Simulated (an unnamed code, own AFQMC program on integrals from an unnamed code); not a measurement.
# Re+ (septet): quantum Monte Carlo beside coupled cluster, def2-TZVP

How near does AFQMC come to the top of the ladder for Re+ (septet)?

Program: unnamed code, Gaussian basis, and an in-house AFQMC program on its integrals; all values are calculated. Level of theory: def2-TZVP, frozen cores. These are calculated values, not measurements.

The runs, in order: Full CI; PBE (unrestricted); r2SCAN (unrestricted); PBE0 (unrestricted); CCSD(T) on UHF; B3LYP (unrestricted); wB97M-V (unrestricted); B2PLYP (unrestricted); Full CI; CCSDT(Q) on UHF; CCSDTQ on UHF; CCSD(T) on UHF; CCSD(T) on UHF; Phaseless AFQMC, CISD trial on UHF.

5 further runs of the same task are left out: 5 that didn't finish.

## Step 1: The atom

A free atom, in its lowest state of this spin that the program finds. No spin-orbit coupling is included. Elements past krypton take def2 core potentials.

1 atom, charge 1, spin multiplicity 7.

## Step 2: Full CI

Input file in.yaml:

```yaml
crystal:
  periodic: [false, false, false]
  atoms:
    - {symbol: Re, position_ang: [0.000000, 0.000000, 0.000000]}
basis:
  gaussian: {orbitals: def2-TZVP}
total_charge: 1
magnetization: {spin_polarized: false, initial_magnetization: 6}
correlation: {method: fci, electrons: outside_noble_gas}
```

Launch:

```bash
> dft run in.yaml --threads 1 --pin off --events-out ev --progress --plain --max-ram 24576MiB --backend cuda --devices 0, --max-vram 18GiB
```

The log of the run:

```text
Functional definition: HF
  name "HF"
  cite "Fock, Z. Phys. 61, 126 (1930) doi:10.1007/BF01340294"
  parent pbe
  exchange = exact_x
  correlation = 0
354 factors; integrals over basis functions are off by at most 5.6e-8 eV
mean field evaluation 1: about -2103.5295 eV, gradient 1.3e1 eV
mean field evaluation 2: about -2103.5384 eV, gradient 1.3e1 eV
mean field evaluation 4: about -2103.8051 eV, gradient 7.9e-1 eV
mean field evaluation 8: about -2103.8068 eV, gradient 3.8e-4 eV
mean field -2103.80675748 eV, -77.3134723260 hartree, gradient 3.4e-6 eV, S^2 12.000000; 0 other end points of the search recorded, 0 dependent functions left out
mean field evaluation 16: about -2103.9191 eV, gradient 2.7e-1 eV
4 core orbitals not correlated: weight in the atoms' cores, before any rotation towards them, 1.000 or more for the frozen orbitals, at most 0.000 for the correlated occupied ones
reference -2103.80675748 eV, -77.3134723260 hartree; 6, 0 occupied and 30, 36 virtual orbitals, 354 factors
state -2105.57492245 eV, -77.3784511903 hartree
Total energy: -2105.57492245 eV, -77.3784511903 hartree
```

Wall time 18 s (1 × NVIDIA H100 80GB HBM3 with 1 thread of AMD EPYC 7R13 (Zen 3), shared host); peak host memory 1.6 GiB.

From the report: 243,216 determinants, symmetry Ag.

## Step 3: PBE (unrestricted)

Input file in.yaml:

```yaml
crystal:
  periodic: [false, false, false]
  atoms:
    - {symbol: Re, position_ang: [0.000000, 0.000000, 0.000000]}
basis:
  gaussian: {orbitals: def2-TZVP}
total_charge: 1
magnetization: {spin_polarized: true, initial_magnetization: 6}
hamiltonian: {xc: {name: PBE}}
output: {orbitals: {seedname: orbitals}}
```

Launch:

```bash
> dft run in.yaml --threads 1 --pin off --events-out ev --progress --plain --max-ram 8192MiB --backend cpu
```

The log of the run:

```text
Functional definition: PBE
  name "PBE"
  cite "Perdew, Burke & Ernzerhof, Phys. Rev. Lett. 77, 3865 (1996) doi:10.1103/PhysRevLett.77.3865"
  parent pbe
  parameter kappa = 0.804
  parameter beta = 0.06672455060314922
  exchange = pbe_x(kappa = kappa, mu = beta*pi^2/3)
  correlation = pbe_c(beta = beta)
342 factors; their error is unknown
mean field evaluation 1: about -2118.4703 eV, gradient 2.2e1 eV
mean field evaluation 2: about -2119.0559 eV, gradient 1.9e1 eV
mean field evaluation 4: about -2120.5338 eV, gradient 4.3e-2 eV
mean field evaluation 8: about -2120.5293 eV, gradient 9.5e-6 eV
mean field -2120.52929049 eV, -77.9280140790 hartree, gradient 9.2e-6 eV, S^2 12.000540; 0 other end points of the search recorded, 0 dependent functions left out
reference -2120.52933027 eV, -77.9280155410 hartree; 10, 4 occupied and 30, 36 virtual orbitals, 342 factors
Total energy: -2120.52933027 eV, -77.9280155410 hartree
```

Wall time 0.48 s (1 thread of AMD EPYC 7R13 (Zen 3), shared host); peak memory 1.6 GiB.

From the report: ⟨S²⟩ of the determinant 12.001 (pure septet: 12.00).

## Step 4: r2SCAN (unrestricted)

in.yaml, as its differences from that of step 3:

```diff
@@ -8,3 +8,2 @@
 magnetization: {spin_polarized: true, initial_magnetization: 6}
-hamiltonian: {xc: {name: PBE}}
-output: {orbitals: {seedname: orbitals}}
+hamiltonian: {xc: {name: r2SCAN}}
```

Launched as before.

The log of the run:

```text
Functional definition: r2SCAN
  name "r2SCAN"
  cite "Furness, Kaplan, Ning, Perdew & Sun, J. Phys. Chem. Lett. 11, 8208 (2020) doi:10.1021/acs.jpclett.0c02405"
  cite "Furness, Kaplan, Ning, Perdew & Sun, J. Phys. Chem. Lett. 11, 9248 (2020) doi:10.1021/acs.jpclett.0c03077"
  parent r2scan
  parameter k0 = 0.174
  parameter k1 = 0.065
  parameter a1 = 4.9479
  exchange = r2scan_x(k0 = k0, k1 = k1, a1 = a1)
  correlation = r2scan_c
342 factors; their error is unknown
mean field evaluation 1: about -2119.5128 eV, gradient 2.1e1 eV
mean field evaluation 2: about -2120.3757 eV, gradient 1.5e1 eV
mean field evaluation 4: about -2121.2525 eV, gradient 3.5e-2 eV
mean field evaluation 8: about -2121.2455 eV, gradient 2.5e-4 eV
mean field -2121.24546687 eV, -77.9543330755 hartree, gradient 3.7e-6 eV, S^2 12.001544; 0 other end points of the search recorded, 0 dependent functions left out
reference -2121.24548062 eV, -77.9543335809 hartree; 10, 4 occupied and 30, 36 virtual orbitals, 342 factors
Total energy: -2121.24548062 eV, -77.9543335809 hartree
```

It took 1 s on 1 thread of AMD EPYC 7R13 (Zen 3), shared host; peak memory 1.6 GiB.

From the report: ⟨S²⟩ of the determinant 12.002 (pure septet: 12.00).

## Step 5: PBE0 (unrestricted)

in.yaml, as its differences from that of step 4:

```diff
@@ -8,2 +8,3 @@
 magnetization: {spin_polarized: true, initial_magnetization: 6}
-hamiltonian: {xc: {name: r2SCAN}}
+hamiltonian: {xc: {name: PBE0}}
+output: {orbitals: {seedname: orbitals}}
```

The command is unchanged.

The log of the run:

```text
Functional definition: PBE0
  name "PBE0"
  cite "Adamo & Barone, J. Chem. Phys. 110, 6158 (1999) doi:10.1063/1.478522"
  cite "Perdew, Burke & Ernzerhof, Phys. Rev. Lett. 77, 3865 (1996) doi:10.1103/PhysRevLett.77.3865"
  parent pbe
  parameter a = 0.25
  parameter kappa = 0.804
  parameter beta = 0.06672455060314922
  exchange = (1 - a)*pbe_x(kappa = kappa, mu = beta*pi^2/3) + a*exact_x
  correlation = pbe_c(beta = beta)
395 factors; their error is unknown
mean field evaluation 1: about -2118.3161 eV, gradient 1.9e1 eV
mean field evaluation 2: about -2119.1733 eV, gradient 1.2e1 eV
mean field evaluation 4: about -2119.6872 eV, gradient 1.7e-2 eV
mean field evaluation 8: about -2119.6927 eV, gradient 7.1e-5 eV
mean field -2119.69269299 eV, -77.8972696882 hartree, gradient 1.8e-6 eV, S^2 12.001027; 0 other end points of the search recorded, 0 dependent functions left out
reference -2119.69272306 eV, -77.8972707930 hartree; 10, 4 occupied and 30, 36 virtual orbitals, 395 factors
Total energy: -2119.69272306 eV, -77.8972707930 hartree
```

Wall time 0.51 s (1 thread of AMD EPYC 7R13 (Zen 3), shared host); peak memory 1.6 GiB.

From the report: ⟨S²⟩ of the determinant 12.001 (pure septet: 12.00).

## Step 6: CCSD(T) on UHF

in.yaml, as its differences from that of step 5:

```diff
@@ -8,3 +8,2 @@
 magnetization: {spin_polarized: true, initial_magnetization: 6}
-hamiltonian: {xc: {name: PBE0}}
-output: {orbitals: {seedname: orbitals}}
+correlation: {method: ccsd_t, electrons: outside_noble_gas, hamiltonian_folder: ham}
```

Launch:

```bash
> dft run in.yaml --threads 1 --pin off --events-out ev --progress --plain --max-ram 24576MiB --backend cuda --devices 0, --max-vram 18GiB
```

The log of the run:

```text
Functional definition: HF
  name "HF"
  cite "Fock, Z. Phys. 61, 126 (1930) doi:10.1007/BF01340294"
  parent pbe
  exchange = exact_x
  correlation = 0
237 factors; integrals over basis functions are off by at most 2.2e-4 eV
mean field evaluation 1: about -2103.4689 eV, gradient 1.2e1 eV
mean field evaluation 2: about -2103.4838 eV, gradient 1.2e1 eV
mean field evaluation 4: about -2103.9190 eV, gradient 2.7e-1 eV
mean field evaluation 8: about -2103.9207 eV, gradient 9.8e-4 eV
mean field -2103.92069503 eV, -77.3176594538 hartree, gradient 7.9e-6 eV, S^2 12.003874; 0 other end points of the search recorded, 0 dependent functions left out
4 core orbitals not correlated: weight in the atoms' cores, before any rotation towards them, 1.000 or more for the frozen orbitals, at most 0.000 for the correlated occupied ones
reference -2103.92069503 eV, -77.3176594538 hartree; 6, 0 occupied and 30, 36 virtual orbitals, 237 factors
second order -1.53930335 eV of doubles, -0.00000000 eV of singles
cycle   1  -1.71863375 eV  change   -1.8e-1 eV  update   2.2e-2
cycle   2  -1.75095086 eV  change   -3.2e-2 eV  update   6.4e-3
cycle   3  -1.75119777 eV  change   -2.5e-4 eV  update   1.5e-3
cycle   4  -1.75127810 eV  change   -8.0e-5 eV  update   1.4e-4
cycle   5  -1.75126587 eV  change    1.2e-5 eV  update   2.2e-5
cycle   6  -1.75127049 eV  change   -4.6e-6 eV  update   2.2e-6
perturbative correction -0.01111819 eV, -0.0004085858 hartree
Total energy: -2105.68308371 eV, -77.3824260430 hartree
```

Wall time 2.1 s (1 × NVIDIA H100 80GB HBM3 with 1 thread of AMD EPYC 7R13 (Zen 3), shared host); peak host memory 1.6 GiB.

From the report: ⟨S²⟩ of the determinant 12.004 (pure septet: 12.00); correlation -1.7624 eV; T1 0.005; largest double amplitude 0.03.

This run also writes the integrals to the folder ham.

## Step 7: B3LYP (unrestricted)

in.yaml, as its differences from that of step 6:

```diff
@@ -8,2 +8,2 @@
 magnetization: {spin_polarized: true, initial_magnetization: 6}
-correlation: {method: ccsd_t, electrons: outside_noble_gas, hamiltonian_folder: ham}
+hamiltonian: {xc: {name: B3LYP}}
```

Launch:

```bash
> dft run in.yaml --threads 1 --pin off --events-out ev --progress --plain --max-ram 8192MiB --backend cpu
```

The log of the run:

```text
Functional definition: B3LYP
  name "B3LYP"
  cite "Stephens, Devlin, Chabalowski & Frisch, J. Phys. Chem. 98, 11623 (1994) doi:10.1021/j100096a001"
  cite "Becke, Phys. Rev. A 38, 3098 (1988) doi:10.1103/PhysRevA.38.3098"
  cite "Lee, Yang & Parr, Phys. Rev. B 37, 785 (1988) doi:10.1103/PhysRevB.37.785"
  cite "Vosko, Wilk & Nusair, Can. J. Phys. 58, 1200 (1980) doi:10.1139/p80-159"
  parameter a0 = 0.2
  parameter ax = 0.72
  parameter ac = 0.81
  exchange = (1 - a0 - ax)*slater_x + ax*b88_x + a0*exact_x
  correlation = (1 - ac)*vwn_rpa_c + ac*lyp_c
377 factors; their error is unknown
mean field evaluation 1: about -2118.5633 eV, gradient 2.0e1 eV
mean field evaluation 2: about -2119.4120 eV, gradient 1.4e1 eV
mean field evaluation 4: about -2120.1284 eV, gradient 9.3e-2 eV
mean field evaluation 8: about -2120.1320 eV, gradient 9.6e-4 eV
mean field -2120.13198255 eV, -77.9134132818 hartree, gradient 1.1e-5 eV, S^2 12.000353; 0 other end points of the search recorded, 0 dependent functions left out
reference -2120.13215789 eV, -77.9134197253 hartree; 10, 4 occupied and 30, 36 virtual orbitals, 377 factors
Total energy: -2120.13215789 eV, -77.9134197253 hartree
```

Wall time 0.6 s (1 thread of AMD EPYC 7R13 (Zen 3), shared host); peak memory 1.6 GiB.

From the report: ⟨S²⟩ of the determinant 12.000 (pure septet: 12.00).

## Step 8: wB97M-V (unrestricted)

in.yaml, as its differences from that of step 7:

```diff
@@ -8,2 +8,3 @@
 magnetization: {spin_polarized: true, initial_magnetization: 6}
-hamiltonian: {xc: {name: B3LYP}}
+hamiltonian: {xc: {name: wB97M-V}}
+output: {orbitals: {seedname: orbitals}}
```

Launched as before.

The log of the run:

```text
Functional definition: wB97M-V
  name "wB97M-V"
  cite "Mardirossian & Head-Gordon, J. Chem. Phys. 144, 214110 (2016) doi:10.1063/1.4952647"
  cite "Becke, J. Chem. Phys. 107, 8554 (1997) doi:10.1063/1.475007"
  cite "Vydrov & Van Voorhis, J. Chem. Phys. 133, 244103 (2010) doi:10.1063/1.3521275"
  # Of w^i u^j: cxij and so on, Table III.
  parameter omega = 0.3/bohr
  parameter cx = 0.15
  parameter cx01 = 1.007
  parameter cx10 = 0.259
  parameter css00 = 0.443
  parameter css04 = -1.437
  parameter css10 = -4.535
  parameter css20 = -3.390
  parameter css43 = 4.278
  parameter cos00 = 1.000
  parameter cos10 = 1.358
  parameter cos20 = 2.924
  parameter cos21 = -8.812
  parameter cos60 = -1.390
  parameter cos61 = 9.142
  parameter b = 6.0
  parameter c = 0.01
  gx(w, u) = 1 - cx + cx01*u + cx10*w
  gss(w, u) = css00 + css04*u^4 + css10*w + css20*w^2 + css43*w^4*u^3
  gos(w, u) = cos00 + cos10*w + (cos20 + cos21*u)*w^2 + (cos60 + cos61*u)*w^6
  exchange = spin_sum(e_x_unif_sr(omega)*gx(b97_w, b97_u_x)) + cx*exact_x_sr(omega) + exact_x_lr(omega)
  correlation = spin_sum(e_c_pw_mod_same_spin*gss(b97_w, b97_u_same))
      + integral(e_c_pw_mod_opposite_spin*gos(b97_w_opposite, b97_u_opposite)) + vv10(b, c)
342 factors; their error is unknown
64 factors; integrals over basis functions are off by at most 3.0e-5 eV
mean field evaluation 1: about -2116.4722 eV, gradient 1.5e1 eV
mean field evaluation 2: about -2117.1433 eV, gradient 6.0e0 eV
mean field evaluation 4: about -2117.2590 eV, gradient 1.8e-2 eV
mean field evaluation 8: about -2117.2612 eV, gradient 3.0e-4 eV
mean field -2117.26121861 eV, -77.8079146526 hartree, gradient 3.3e-5 eV, S^2 12.001577; 0 other end points of the search recorded, 0 dependent functions left out
reference -2117.26125435 eV, -77.8079159660 hartree; 10, 4 occupied and 30, 36 virtual orbitals, 342 factors
Total energy: -2117.26125435 eV, -77.8079159660 hartree
```

It took 1.8 s on 1 thread of AMD EPYC 7R13 (Zen 3), shared host; peak memory 1.6 GiB.

From the report: ⟨S²⟩ of the determinant 12.002 (pure septet: 12.00).

## Step 9: B2PLYP (unrestricted)

in.yaml, as its differences from that of step 8:

```diff
@@ -8,3 +8,3 @@
 magnetization: {spin_polarized: true, initial_magnetization: 6}
-hamiltonian: {xc: {name: wB97M-V}}
-output: {orbitals: {seedname: orbitals}}
+hamiltonian: {xc: {name: B2PLYP}}
+correlation: {electrons: outside_noble_gas}
```

Launched as before.

The log of the run:

```text
Functional definition: B2PLYP
  name "B2PLYP"
  cite "Grimme, J. Chem. Phys. 124, 034108 (2006) doi:10.1063/1.2148954"
  cite "Becke, Phys. Rev. A 38, 3098 (1988) doi:10.1103/PhysRevA.38.3098"
  cite "Lee, Yang & Parr, Phys. Rev. B 37, 785 (1988) doi:10.1103/PhysRevB.37.785"
  parameter a = 0.53
  parameter c = 0.27
  exchange = (1 - a)*b88_x + a*exact_x
  correlation = (1 - c)*lyp_c + c*(mp2_os + mp2_ss)
237 factors; integrals over basis functions are off by at most 2.2e-4 eV
mean field evaluation 1: about -2112.6195 eV, gradient 1.6e1 eV
mean field evaluation 2: about -2112.6319 eV, gradient 1.6e1 eV
mean field evaluation 4: about -2113.5340 eV, gradient 1.1e-1 eV
mean field evaluation 8: about -2113.5360 eV, gradient 8.0e-4 eV
mean field -2113.53597430 eV, -77.6710144495 hartree, gradient 3.1e-7 eV, S^2 12.001105; 0 other end points of the search recorded, 0 dependent functions left out
4 core orbitals not correlated: weight in the atoms' cores, before any rotation towards them, 1.000 or more for the frozen orbitals, at most 0.000 for the correlated occupied ones
reference -2113.53608395 eV, -77.6710184788 hartree; 6, 0 occupied and 30, 36 virtual orbitals, 237 factors
second order -1.81940330 eV of doubles, -0.00000000 eV of singles
Total energy: -2114.02732284 eV, -77.6890711751 hartree
```

It took 0.7 s on 1 thread of AMD EPYC 7R13 (Zen 3), shared host; peak memory 1.6 GiB.

From the report: ⟨S²⟩ of the determinant 12.001 (pure septet: 12.00).

## Step 10: Full CI

Input file in.yaml:

```yaml
hamiltonian:
  integrals:
    folder: ../ham
correlation: {method: fci}
```

Launch:

```bash
> dft run in.yaml --threads 1 --pin off --events-out ev --progress --plain --max-ram 24576MiB --backend cuda --devices 0, --max-vram 18GiB
```

The log of the run:

```text
Functional definition: HF
  name "HF"
  cite "Fock, Z. Phys. 61, 126 (1930) doi:10.1007/BF01340294"
  parent pbe
  exchange = exact_x
  correlation = 0
reference -2103.92069503 eV, -77.3176594538 hartree; 6, 0 occupied and 30, 36 virtual orbitals, 237 factors
state -2105.68608140 eV, -77.3825362063 hartree
Total energy: -2105.68608140 eV, -77.3825362063 hartree
```

Run time: 15 s. Hardware: 1 × NVIDIA H100 80GB HBM3 with 1 thread of AMD EPYC 7R13 (Zen 3), shared host; peak host memory 1.6 GiB.

From the report: 243,216 determinants.

## Step 11: CCSDT(Q) on UHF

Input file in.yaml:

```yaml
crystal:
  periodic: [false, false, false]
  atoms:
    - {symbol: Re, position_ang: [0.000000, 0.000000, 0.000000]}
basis:
  gaussian: {orbitals: def2-TZVP}
total_charge: 1
magnetization: {spin_polarized: true, initial_magnetization: 6}
correlation: {method: ccsdt_q, electrons: outside_noble_gas}
```

The command is unchanged.

The log of the run:

```text
Functional definition: HF
  name "HF"
  cite "Fock, Z. Phys. 61, 126 (1930) doi:10.1007/BF01340294"
  parent pbe
  exchange = exact_x
  correlation = 0
354 factors; integrals over basis functions are off by at most 5.6e-8 eV
mean field evaluation 1: about -2103.4689 eV, gradient 1.2e1 eV
mean field evaluation 2: about -2103.4838 eV, gradient 1.2e1 eV
mean field evaluation 4: about -2103.9191 eV, gradient 2.7e-1 eV
mean field evaluation 8: about -2103.9207 eV, gradient 9.8e-4 eV
mean field -2103.92070143 eV, -77.3176596888 hartree, gradient 7.9e-6 eV, S^2 12.003874; 0 other end points of the search recorded, 0 dependent functions left out
4 core orbitals not correlated: weight in the atoms' cores, before any rotation towards them, 1.000 or more for the frozen orbitals, at most 0.000 for the correlated occupied ones
reference -2103.92070143 eV, -77.3176596888 hartree; 6, 0 occupied and 30, 36 virtual orbitals, 354 factors
second order -1.53930647 eV of doubles, -0.00000000 eV of singles
cycle   1  -1.71863359 eV  change   -1.8e-1 eV  update   2.3e-2
cycle   2  -1.76262937 eV  change   -4.4e-2 eV  update   7.8e-3
cycle   3  -1.76465349 eV  change   -2.0e-3 eV  update   1.9e-3
cycle   4  -1.76460589 eV  change    4.8e-5 eV  update   4.1e-4
cycle   5  -1.76453882 eV  change    6.7e-5 eV  update   6.6e-5
cycle   6  -1.76456058 eV  change   -2.2e-5 eV  update   1.1e-5
cycle   7  -1.76456524 eV  change   -4.7e-6 eV  update   2.0e-6
cycle   8  -1.76456507 eV  change    1.7e-7 eV  update   2.4e-7
perturbative correction -0.00072453 eV, -0.0000266261 hartree
Total energy: -2105.68599103 eV, -77.3825328851 hartree
```

Wall time 2.8 s (1 × NVIDIA H100 80GB HBM3 with 1 thread of AMD EPYC 7R13 (Zen 3), shared host); peak host memory 1.6 GiB.

From the report: ⟨S²⟩ of the determinant 12.004 (pure septet: 12.00); correlation -1.7653 eV; T1 0.004; largest double amplitude 0.03.

## Step 12: CCSDTQ on UHF

in.yaml, as its differences from that of step 11:

```diff
@@ -8,2 +8,2 @@
 magnetization: {spin_polarized: true, initial_magnetization: 6}
-correlation: {method: ccsdt_q, electrons: outside_noble_gas}
+correlation: {method: ccsdtq, electrons: outside_noble_gas}
```

Same command.

The log of the run:

```text
Functional definition: HF
  name "HF"
  cite "Fock, Z. Phys. 61, 126 (1930) doi:10.1007/BF01340294"
  parent pbe
  exchange = exact_x
  correlation = 0
354 factors; integrals over basis functions are off by at most 5.6e-8 eV
mean field evaluation 1: about -2103.4689 eV, gradient 1.2e1 eV
mean field evaluation 2: about -2103.4838 eV, gradient 1.2e1 eV
mean field evaluation 4: about -2103.9191 eV, gradient 2.7e-1 eV
mean field evaluation 8: about -2103.9207 eV, gradient 9.8e-4 eV
mean field -2103.92070143 eV, -77.3176596888 hartree, gradient 7.9e-6 eV, S^2 12.003874; 0 other end points of the search recorded, 0 dependent functions left out
4 core orbitals not correlated: weight in the atoms' cores, before any rotation towards them, 1.000 or more for the frozen orbitals, at most 0.000 for the correlated occupied ones
reference -2103.92070143 eV, -77.3176596888 hartree; 6, 0 occupied and 30, 36 virtual orbitals, 354 factors
second order -1.53930647 eV of doubles, -0.00000000 eV of singles
cycle   1  -1.71863359 eV  change   -1.8e-1 eV  update   2.3e-2
cycle   2  -1.76395331 eV  change   -4.5e-2 eV  update   7.8e-3
cycle   3  -1.76522994 eV  change   -1.3e-3 eV  update   2.0e-3
cycle   4  -1.76544960 eV  change   -2.2e-4 eV  update   4.5e-4
cycle   5  -1.76535270 eV  change    9.7e-5 eV  update   1.1e-4
cycle   6  -1.76537205 eV  change   -1.9e-5 eV  update   1.6e-5
cycle   7  -1.76537673 eV  change   -4.7e-6 eV  update   2.7e-6
cycle   8  -1.76537639 eV  change    3.4e-7 eV  update   5.5e-7
Total energy: -2105.68607782 eV, -77.3825360746 hartree
```

Wall time 6.5 s (1 × NVIDIA H100 80GB HBM3 with 1 thread of AMD EPYC 7R13 (Zen 3), shared host); peak host memory 1.6 GiB.

From the report: ⟨S²⟩ of the determinant 12.004 (pure septet: 12.00); correlation -1.7654 eV; T1 0.004; largest double amplitude 0.03.

(Part 1 of 2 ends here.)
